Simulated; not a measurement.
# AlBO₃: energy over two strains

A grid of calculations on AlBO3 (R-3c, No. 167; 10 atoms in the cell), to see where the energy is lowest and how it rises around there.

Computed with an electronic-structure code (DFT PBE, scalar-relativistic, plane waves, PAW, unless a step's input says otherwise).

1 further run of the same task is left out (set aside as unsound or not needed).

## (1) Starting point

The structure is trigonal, space group R-3c (No. 167). Conventional cell: a = 4.505 Å, b = 4.505 Å, c = 13.921 Å, α = 90.00°, β = 90.00°, γ = 120.00°. Al (site symmetry -3) has 6 O at 1.95 Å as nearest neighbours. Around B (site symmetry 32) lie 3 O at 1.39 Å. O (site symmetry 2) is surrounded by 1 B at 1.39 Å and 2 Al at 1.95 Å.

Coordinates:

```
Al B O
1.0
     2.25258    1.30053    4.64041
    -2.25258    1.30053    4.64041
     0.00000   -2.60105    4.64041
Al B O
2 2 6
Direct
  0.50000 0.50000 0.50000
  0.00000 0.00000 0.00000
  0.75000 0.75000 0.75000
  0.25000 0.25000 0.25000
  0.44229 0.05771 0.75000
  0.75000 0.44229 0.05771
  0.05771 0.75000 0.44229
  0.55771 0.94229 0.25000
  0.25000 0.55771 0.94229
  0.94229 0.25000 0.55771
```

It is the result of an earlier relaxation at this level (volume 8.16 Å³/atom; gap on the mesh: 5.87 eV).

## (2) The zero of the map

The input, input.yaml:

```yaml
crystal:
  lattice:
    - [2.2525776568, 1.3005263165, 4.6404094437]
    - [-2.2525776568, 1.3005263165, 4.6404094437]
    - [0.0, -2.601052633, 4.6404094436]
  atoms:
    - { symbol: Al, position: [0.5, 0.5, 0.5] }
    - { symbol: Al, position: [0.0, 0.0, 0.0] }
    - { symbol: B, position: [0.75, 0.75, 0.75] }
    - { symbol: B, position: [0.25, 0.25, 0.25] }
    - { symbol: O, position: [0.4422870124, 0.0577129876, 0.75] }
    - { symbol: O, position: [0.75, 0.4422870124, 0.0577129876] }
    - { symbol: O, position: [0.0577129876, 0.75, 0.4422870124] }
    - { symbol: O, position: [0.5577129876, 0.9422870124, 0.25] }
    - { symbol: O, position: [0.25, 0.5577129876, 0.9422870124] }
    - { symbol: O, position: [0.9422870124, 0.25, 0.5577129876] }
basis:
  ecutwfc: 520.0
kpoints:
  mp_grid: { grid: [6, 6, 6] }
hamiltonian:
  xc: pbe
scf:
  occupations: { method: gaussian, width: 0.05 }
output:
  forces: true
  stress: true
  eigenvalues: true
  write_density: true
  write_potential: true
  elf: true
  volumetric_format: npy
```

Run with:

```console
> dft run input.yaml --threads 2 --pin off --max-ram 4096MiB --backend cpu --events-out ev --progress --plain --runs-dir out
```

The log of the run, shortened:

```text
Warning: RAYON_NUM_THREADS=2 ignored (pool sized by the plan → 2); use --threads N
[...]
Pseudopotentials: kind: paw
Pseudopotential: Al, paw, valence charge 3, recommended cutoff 420 eV (normal), Al.paw
Pseudopotential: B, paw, valence charge 3, recommended cutoff 420 eV (normal), B.paw
Pseudopotential: O, paw, valence charge 6, recommended cutoff 420 eV (normal), O.paw
Functional definition: PBE
[...]
Crystal: 10 atoms, lattice volume = 81.565 Å³
Basis set: ecut = 520 eV, 2207 PW (Γ), exchange–correlation on 80×80×80 points (8 copies of the dense FFT grid, shifted against one another)
Bands: 34, of which v1, the nominal top of the filled ones, is band 24 counted from 1 (23 counted from 0)
Symmetry: 12 space group operations
Space group: R-3c (ITA 167), of the structure as read, at distance tolerance 4.3e-5 Å
k-points: 32 of 216
[...]
SCF iter   1: F=—  HF=-4803.479576 eV  |F-HF|=—  |Δ(HF+E_count)|=         —  Δρ=1.86e-3  dr2=7.69e-4  ethr=1.77e-3  ⟨swp⟩=6.9  Hψ=5380  notcnv=0  defer=29
[...]
SCF iter   6: F=-4803.483035 eV  HF=-4803.483035 eV  |F-HF|=8.66e-10  |Δ(HF+E_count)|=   9.79e-8  Δρ=4.52e-6  dr2=7.35e-9  ethr=2.08e-10  ⟨swp⟩=13.4  Hψ=7230  notcnv=0
[...]
SCF converged after 6 iterations
Free energy (F): -4803.483035 eV
[...]
E sigma→0 (E₀):  -4803.483035 eV
Fermi energy:    9.879817 eV
[...]
--- Forces (eV/Å), atoms counted from 1 ---
  atom   1  Al     0.00000000     0.00000000     0.00000000
  atom   2  Al    -0.00000000     0.00000000     0.00000000
  atom   3  B     -0.00000000     0.00000000     0.00000000
  atom   4  B      0.00000000    -0.00000000    -0.00000000
  atom   5  O      0.00142130    -0.00000000     0.00000000
  atom   6  O     -0.00071065     0.00123089     0.00000000
  atom   7  O     -0.00071065    -0.00123089    -0.00000000
  atom   8  O     -0.00142130     0.00000000    -0.00000000
[...]
--- Stress (GPa, compression-positive) ---
       -0.013795      -0.000000      -0.000000
       -0.000000      -0.013795      -0.000000
       -0.000000      -0.000000      -0.006956
  P = ⅓ Tr σ = -0.0115 GPa (-0.115 kbar)
--- Band table (eV; the first three rows and the last of 32) ---
[...]
```

It took 4 s on 2 threads of Arm Neoverse V2, shared host; peak memory 0.42 GiB.

Axes a, b and c in the maps are those of this run's conventional cell (a, b, c = 4.505, 4.505, 13.921 Å).

Density in a lattice plane of the grid's cell (edges 4.51 and 13.92 Å, at 0.000 of the third edge), which holds Al and B and O.

Ten even steps from '0' (0.05 e/Å³) to '9' (5.92 e/Å³):
```
00350000
00591000
00000000
00000110
01000992
00000110
00000000
00591000
00350000
00000000
00000530
00001950
00000000
00110000
02990001
00110000
00000000
00001950
00000530
00000000
```
Columns run along the first of these edges and rows up along the second, over one cell in 8 and 20 even steps from the bottom left corner. Atoms in the plane (fractional): Al at (0.00, 0.50), Al at (0.00, 0.00), B at (0.00, 0.75), B at (0.00, 0.25), O at (0.69, 0.75), O at (0.67, 0.08), O at (0.64, 0.42), O at (0.31, 0.25), O at (0.33, 0.92), O at (0.36, 0.58).

ELF in the same plane.

Ten even steps from ' ' (0.00) to '@' (0.85):
```
  ##@@@@%%    ..
  **@@**%%      
    ++##::      
::::    --@@%%**
  ::..  ####++@@
::::    --@@%%**
    ++##::      
  **@@**%%      
  ##@@@@%%    ..
    ::::  ::::  
  ..    %%@@@@##
        %%**@@**
        ::##++  
::**%%@@--    ::
  @@++####  ..::
::**%%@@--    ::
        ::##++  
        %%**@@**
  ..    %%@@@@##
    ::::  ::::  
```
Columns run along the first of these edges and rows up along the second, over one cell in 8 and 20 even steps from the bottom left corner. Atoms in the plane (fractional): Al at (0.00, 0.50), Al at (0.00, 0.00), B at (0.00, 0.75), B at (0.00, 0.25), O at (0.69, 0.75), O at (0.67, 0.08), O at (0.64, 0.42), O at (0.31, 0.25), O at (0.33, 0.92), O at (0.36, 0.58).

Both are smooth fields of the valence electrons: close to the nuclei they are not physical.

Outside the cores ELF peaks at 0.87 on the O–Al line, 0.7 Å from O; 0.87 on the O–B line, 0.7 Å from O; 0.87 on the B–O line, 0.6 Å from B.

## (3) Changing settings: dr2_threshold 1.0e-08

input.yaml, as its differences from that of step 2:

```diff
@@ -24,9 +24,6 @@
   occupations: { method: gaussian, width: 0.05 }
+  convergence: { dr2_threshold: 1.0e-08 }
 output:
   forces: true
+  eigenvalues: true
   stress: true
-  eigenvalues: true
-  write_density: true
-  write_potential: true
-  elf: true
-  volumetric_format: npy
```

Run with:

```console
> dft run input.yaml --threads 2 --pin off --max-ram 4096MiB --backend cpu --events-out ev --progress --plain --runs-dir out
```

The log of the run, shortened:

```text
Warning: output.stress: scf.convergence.dr2_threshold = 1e-8 eV is looser than the 1e-9 eV advised for a printed stress (1e-10 eV for each atom of the cell: 10). What an SCF threshold leaves in a stress goes as its square root, and in the free energy as the threshold itself, and one [...]
Warning: RAYON_NUM_THREADS=2 ignored (pool sized by the plan → 2); use --threads N
[...]
[... 5 set-up lines as earlier in the session ...]
[...]
Crystal: 10 atoms, lattice volume = 81.565 Å³
Basis set: ecut = 520 eV, 2207 PW (Γ), exchange–correlation on 80×80×80 points (8 copies of the dense FFT grid, shifted against one another)
Bands: 34, of which v1, the nominal top of the filled ones, is band 24 counted from 1 (23 counted from 0)
[... 1 set-up line as earlier in the session ...]
[...]
SCF iter   1: F=—  HF=-4803.479576 eV  |F-HF|=—  |Δ(HF+E_count)|=         —  Δρ=1.86e-3  dr2=7.69e-4  ethr=1.77e-3  ⟨swp⟩=6.9  Hψ=5380  notcnv=0  defer=29
[...]
SCF iter   6: F=-4803.483035 eV  HF=-4803.483035 eV  |F-HF|=8.70e-10  |Δ(HF+E_count)|=   9.79e-8  Δρ=4.52e-6  dr2=7.35e-9  ethr=2.08e-11  ⟨swp⟩=8.6  Hψ=5357  notcnv=0
[...]
SCF converged after 6 iterations
Free energy (F): -4803.483035 eV
[...]
E sigma→0 (E₀):  -4803.483035 eV
Fermi energy:    9.879817 eV
[...]
--- Forces (eV/Å), atoms counted from 1 ---
  atom   1  Al     0.00000000     0.00000000     0.00000000
  atom   2  Al     0.00000000     0.00000000     0.00000000
  atom   3  B     -0.00000000     0.00000000     0.00000000
  atom   4  B      0.00000000    -0.00000000    -0.00000000
  atom   5  O      0.00142132    -0.00000000     0.00000000
  atom   6  O     -0.00071066     0.00123090     0.00000000
  atom   7  O     -0.00071066    -0.00123090    -0.00000000
  atom   8  O     -0.00142132     0.00000000    -0.00000000
[...]
--- Stress (GPa, compression-positive) ---
       -0.013795      -0.000000      -0.000000
       -0.000000      -0.013795      -0.000000
       -0.000000      -0.000000      -0.006956
  P = ⅓ Tr σ = -0.0115 GPa (-0.115 kbar)
--- Band table (eV; the first three rows and the last of 32) ---
[...]
```

It took 3.2 s on 2 threads of Arm Neoverse V2, shared host; peak memory 0.42 GiB.

```
    run     ending  energy change  pressure (GPa)  gap (eV)  force (eV/Å)  cycles   time
 step 2  converged              0             0.0      5.87          0.00       6    4 s
variant  converged   0.0 meV/atom             0.0      5.87          0.00       6  3.2 s
```

Energy and cycle count are those of the reference, so the change (convergence setting) left the result and the number of cycles as they were.

## (4) Plan of the scan

The energy is mapped over two homogeneous strains (x along [1 0 0], y along [1 2 0], z along [0 0 1] of the conventional cell).

First coordinate, engineering shear strain xy: 9 values from −22.0 %. Second coordinate, strain +e along x and -e along y: 9 values from −11.00 %.

Nothing else is relaxed (fractional coordinates fixed). Energies count from the relaxed crystal. Points are written as (first, second).

Below, 8 of the grid's runs; all are launched alike.

## (5) Grid point (−22.0 %, −5.50 %)

input.yaml, as its differences from that of step 2:

```diff
@@ -2,5 +2,5 @@
   lattice:
-    - [2.2525776568, 1.3005263165, 4.6404094437]
-    - [-2.2525776568, 1.3005263165, 4.6404094437]
-    - [0.0, -2.601052633, 4.6404094436]
+    - [1.9856279908, 1.1242717216, 4.6404094437]
+    - [-2.2717437805, 1.6198388061, 4.6404094437]
+    - [0.2861157896, -2.7441105279, 4.6404094436]
   atoms:
@@ -28,5 +28 @@
   eigenvalues: true
-  write_density: true
-  write_potential: true
-  elf: true
-  volumetric_format: npy
```

Run with:

```console
> dft run input.yaml --threads 2 --pin off --max-ram 4096MiB --backend cpu --events-out ev --progress --plain --runs-dir out
```

The log of the run, shortened:

```text
Warning: RAYON_NUM_THREADS=2 ignored (pool sized by the plan → 2); use --threads N
[...]
[... 5 set-up lines as earlier in the session ...]
[...]
Crystal: 10 atoms, lattice volume = 80.332 Å³
Basis set: ecut = 520 eV, 2165 PW (Γ), exchange–correlation on 80×90×90 points (8 copies of the dense FFT grid, shifted against one another)
Bands: 34, of which v1, the nominal top of the filled ones, is band 24 counted from 1 (23 counted from 0)
Symmetry: 2 space group operations
Space group: P-1 (ITA 2), of the structure as read, at distance tolerance 4.3e-5 Å
k-points: 112 of 216
[...]
SCF iter   7: F=-4799.677375 eV  HF=-4799.677375 eV  |F-HF|=3.47e-9  |Δ(HF+E_count)|=   3.15e-8  Δρ=3.54e-6  dr2=6.23e-9  ethr=2.08e-10  ⟨swp⟩=9.5  Hψ=16068  notcnv=0
[...]
SCF converged after 7 iterations
Free energy (F): -4799.677375 eV
[...]
E sigma→0 (E₀):  -4799.677375 eV
Fermi energy:    10.225235 eV
[...]
--- Forces (eV/Å), atoms counted from 1 ---
  atom   1  Al     0.00000000     0.00000000     0.00000000
  atom   2  Al     0.00000000     0.00000000     0.00000000
  atom   3  B      1.13650226    -3.03007263     0.00150453
  atom   4  B     -1.13650226     3.03007263    -0.00150453
  atom   5  O     -2.38319986    -1.86901763    -0.40412855
  atom   6  O     -1.05602329     1.81962084    -0.02424134
  atom   7  O      3.09260728     1.75062454     0.43865568
  atom   8  O      2.38319986     1.86901763     0.40412855
[...]
--- Stress (GPa, compression-positive) ---
       48.578072      55.157705       5.744311
       55.157725      -8.579060       2.960281
        5.744269       2.960251       3.293602
  P = ⅓ Tr σ = 14.4309 GPa (144.309 kbar)
--- Band table (eV; the first three rows and the last of 112) ---
[...]
```

Wall time 8.6 s (2 threads of Arm Neoverse V2, shared host); peak memory 0.59 GiB.

On the map this point reads 381 meV/atom.

## (6) Point (−22.0 %, 5.50 %)

input.yaml, as its differences from that of step 5:

```diff
@@ -2,5 +2,5 @@
   lattice:
-    - [1.9856279908, 1.1242717216, 4.6404094437]
-    - [-2.2717437805, 1.6198388061, 4.6404094437]
-    - [0.2861157896, -2.7441105279, 4.6404094436]
+    - [2.2334115331, 0.9812138268, 4.6404094437]
+    - [-2.5195273227, 1.4767809113, 4.6404094437]
+    - [0.2861157896, -2.4579947383, 4.6404094436]
   atoms:
@@ -28 +28,5 @@
   eigenvalues: true
+  write_density: true
+  write_potential: true
+  elf: true
+  volumetric_format: npy
```

Run with:

```console
> dft run input.yaml --threads 2 --pin off --max-ram 4096MiB --backend cpu --events-out ev --progress --plain --runs-dir out
```

The log of the run, shortened:

```text
Warning: RAYON_NUM_THREADS=2 ignored (pool sized by the plan → 2); use --threads N
[...]
[... 5 set-up lines as earlier in the session ...]
[...]
Crystal: 10 atoms, lattice volume = 80.332 Å³
Basis set: ecut = 520 eV, 2169 PW (Γ), exchange–correlation on 80×90×80 points (8 copies of the dense FFT grid, shifted against one another)
Bands: 34, of which v1, the nominal top of the filled ones, is band 24 counted from 1 (23 counted from 0)
[... 2 set-up lines as earlier in the session ...]
k-points: 112 of 216
[...]
SCF iter   7: F=-4800.056678 eV  HF=-4800.056678 eV  |F-HF|=1.40e-9  |Δ(HF+E_count)|=   2.50e-8  Δρ=4.70e-6  dr2=7.84e-9  ethr=2.08e-10  ⟨swp⟩=8.0  Hψ=20483  notcnv=0
[...]
SCF converged after 7 iterations
Free energy (F): -4800.056678 eV
[...]
E sigma→0 (E₀):  -4800.056678 eV
Fermi energy:    10.165895 eV
[...]
--- Forces (eV/Å), atoms counted from 1 ---
  atom   1  Al     0.00000000     0.00000000     0.00000000
  atom   2  Al     0.00000000     0.00000000     0.00000000
  atom   3  B     -3.68091740    -6.58988051     0.00161822
  atom   4  B      3.68091740     6.58988051    -0.00161822
  atom   5  O      1.17700750    -0.84496873     0.15001344
  atom   6  O     -1.27465038     0.89503453    -0.18789128
  atom   7  O      3.80825603     6.34386454     0.04843046
  atom   8  O     -1.17700750     0.84496873    -0.15001344
[...]
--- Stress (GPa, compression-positive) ---
       -2.171861      47.578470       4.968155
       47.578347      43.709083      -2.392418
        4.968181      -2.392415       4.511132
  P = ⅓ Tr σ = 15.3495 GPa (153.495 kbar)
--- Band table (eV; the first three rows and the last of 112) ---
[...]
```

Run time: 13 s. Hardware: 2 threads of Arm Neoverse V2, shared host; peak memory 0.58 GiB.

Density in a lattice plane of the grid's cell (edges 5.24 and 5.26 Å, at 0.250 of the third edge), which holds B and O.

Values in e/Å³, 12 rows by 12 columns:
```
0.28 0.19 0.16 0.15 0.13 0.13 0.13 0.12 0.11 0.12 0.18 0.27
0.16 0.16 0.22 0.33 0.29 0.16 0.10 0.11 0.19 0.29 0.25 0.17
0.18 0.11 0.18 0.41 0.64 0.43 0.18 0.12 0.28 0.84 1.10 0.52
0.72 0.16 0.10 0.24 0.61 0.76 0.41 0.17 0.24 1.15 3.95 3.22
4.18 0.72 0.14 0.10 0.25 0.53 0.52 0.26 0.17 0.54 3.38 7.29
6.86 2.71 0.48 0.11 0.08 0.19 0.30 0.26 0.15 0.19 0.85 4.22
2.69 3.38 1.32 0.32 0.09 0.07 0.13 0.18 0.16 0.11 0.18 0.73
0.43 1.26 1.30 0.62 0.24 0.09 0.08 0.15 0.21 0.17 0.10 0.13
0.10 0.31 0.58 0.29 0.47 0.23 0.10 0.15 0.31 0.39 0.23 0.10
0.09 0.09 0.25 0.44 0.57 0.45 0.18 0.13 0.28 0.61 0.59 0.26
0.19 0.07 0.09 0.23 0.45 0.47 0.26 0.13 0.16 0.43 0.76 0.55
0.32 0.13 0.08 0.10 0.18 0.25 0.22 0.13 0.10 0.18 0.41 0.55
```
Columns run along the first of these edges and rows up along the second, over one cell in 12 and 12 even steps from the bottom left corner. Atoms in the plane (fractional): B at (0.25, 0.25), O at (0.94, 0.56).

ELF in the same plane.

Ten even steps from '0' (0.00) to '9' (0.87):
```
421000000111100000014676
321012211000000000111234
111113453210000012332111
100123577531000135676531
200023678875200147899875
621013578998521147999998
863101357899852137998889
886310136789874114898646
588631012567775212589742
579863100134444211258875
889985200001111110025788
999986421000000000001468
789864222100000111110125
367630002210001233321001
024410001221001355554200
001221000232101357776531
100122111233210147888763
200012333333210025899875
410000123333210002589987
520000012222110000258987
```
Columns run along the first of these edges and rows up along the second, over one cell in 24 and 20 even steps from the bottom left corner. Atoms in the plane (fractional): B at (0.25, 0.25), O at (0.94, 0.56).

Both are smooth fields of the valence electrons: close to the nuclei they are not physical.

Outside the cores ELF peaks at 0.88 on the O–Al line, 0.7 Å from O; 0.87 on the B–O line, 0.6 Å from B; 0.87 in the shell around O, 0.6 Å from O.

Energy on the map's scale: 343 meV/atom.

## (7) The run at (−22.0 %, 11.00 %)

input.yaml, as its differences from that of step 6:

```diff
@@ -2,5 +2,5 @@
   lattice:
-    - [2.2334115331, 0.9812138268, 4.6404094437]
-    - [-2.5195273227, 1.4767809113, 4.6404094437]
-    - [0.2861157896, -2.4579947383, 4.6404094436]
+    - [2.3573033042, 0.9096848794, 4.6404094437]
+    - [-2.6434190938, 1.4052519639, 4.6404094437]
+    - [0.2861157896, -2.3149368435, 4.6404094436]
   atoms:
@@ -28,5 +28 @@
   eigenvalues: true
-  write_density: true
-  write_potential: true
-  elf: true
-  volumetric_format: npy
```

Run with:

```console
> dft run input.yaml --threads 2 --pin off --max-ram 4096MiB --backend cpu --events-out ev --progress --plain --runs-dir out
```

The log of the run, shortened:

```text
[...]
SCF converged after 7 iterations
Free energy (F): -4797.855152 eV
[...]
E sigma→0 (E₀):  -4797.855152 eV
Fermi energy:    10.240684 eV
[...]
--- Forces (eV/Å), atoms counted from 1 ---
  atom   1  Al     0.00000000     0.00000000     0.00000000
  atom   2  Al     0.00000000     0.00000000     0.00000000
  atom   3  B     -5.67786939    -8.72062195    -0.01155964
  atom   4  B      5.67786939     8.72062195     0.01155964
  atom   5  O      1.97133713    -0.16813197     0.45278564
  atom   6  O     -1.51579360    -0.03350789    -0.25509308
  atom   7  O      4.68428146     9.38582124    -0.28504045
  atom   8  O     -1.97133713     0.16813197    -0.45278564
[...]
--- Stress (GPa, compression-positive) ---
      -17.761122      44.977872       4.712140
       44.977859      85.364205      -5.468035
        4.712178      -5.468043       7.479465
  P = ⅓ Tr σ = 25.0275 GPa (250.275 kbar)
--- Band table (eV; the first three rows and the last of 112) ---
[...]
```

Run time: 9.4 s. Hardware: 2 threads of Arm Neoverse V2, shared host; peak memory 0.58 GiB.

That is 563 meV/atom from the zero.

## (8) Point (−22.0 %, 0.00 %)

input.yaml, as its differences from that of step 7:

```diff
@@ -2,5 +2,5 @@
   lattice:
-    - [2.3573033042, 0.9096848794, 4.6404094437]
-    - [-2.6434190938, 1.4052519639, 4.6404094437]
-    - [0.2861157896, -2.3149368435, 4.6404094436]
+    - [2.109519762, 1.0527427742, 4.6404094437]
+    - [-2.3956355516, 1.5483098587, 4.6404094437]
+    - [0.2861157896, -2.6010526331, 4.6404094436]
   atoms:
```

Run with:

```console
> dft run input.yaml --threads 2 --pin off --max-ram 4096MiB --backend cpu --events-out ev --progress --plain --runs-dir out
```

The log of the run, shortened:

```text
Warning: RAYON_NUM_THREADS=2 ignored (pool sized by the plan → 2); use --threads N
[...]
[... 5 set-up lines as earlier in the session ...]
[...]
Crystal: 10 atoms, lattice volume = 80.579 Å³
Basis set: ecut = 520 eV, 2171 PW (Γ), exchange–correlation on 80×90×80 points (8 copies of the dense FFT grid, shifted against one another)
Bands: 34, of which v1, the nominal top of the filled ones, is band 24 counted from 1 (23 counted from 0)
[... 2 set-up lines as earlier in the session ...]
k-points: 112 of 216
[...]
SCF iter   6: F=-4800.616186 eV  HF=-4800.616186 eV  |F-HF|=3.46e-8  |Δ(HF+E_count)|=   8.32e-8  Δρ=1.19e-5  dr2=8.72e-8  ethr=2.08e-10  ⟨swp⟩=10.8  Hψ=17654  notcnv=0
[...]
SCF converged after 6 iterations
Free energy (F): -4800.616186 eV
[...]
E sigma→0 (E₀):  -4800.616186 eV
Fermi energy:    10.191116 eV
[...]
--- Forces (eV/Å), atoms counted from 1 ---
  atom   1  Al     0.00000000     0.00000000     0.00000000
  atom   2  Al     0.00000000     0.00000000     0.00000000
  atom   3  B     -1.53923657    -4.62617055     0.00653081
  atom   4  B      1.53923657     4.62617055    -0.00653081
  atom   5  O     -0.15671974    -1.42600930    -0.14244395
  atom   6  O     -1.09164114     1.48124784    -0.12835722
  atom   7  O      3.29757624     3.75680891     0.31194708
  atom   8  O      0.15671974     1.42600930     0.14244395
[...]
--- Stress (GPa, compression-positive) ---
       19.852021      50.830917       5.316883
       50.830804      12.493038       0.356782
        5.316871       0.356771       3.063292
  P = ⅓ Tr σ = 11.8028 GPa (118.028 kbar)
--- Band table (eV; the first three rows and the last of 112) ---
[...]
```

It took 8.4 s on 2 threads of Arm Neoverse V2, shared host; peak memory 0.58 GiB.

That is 287 meV/atom from the zero.

[end of part 1 of 2]
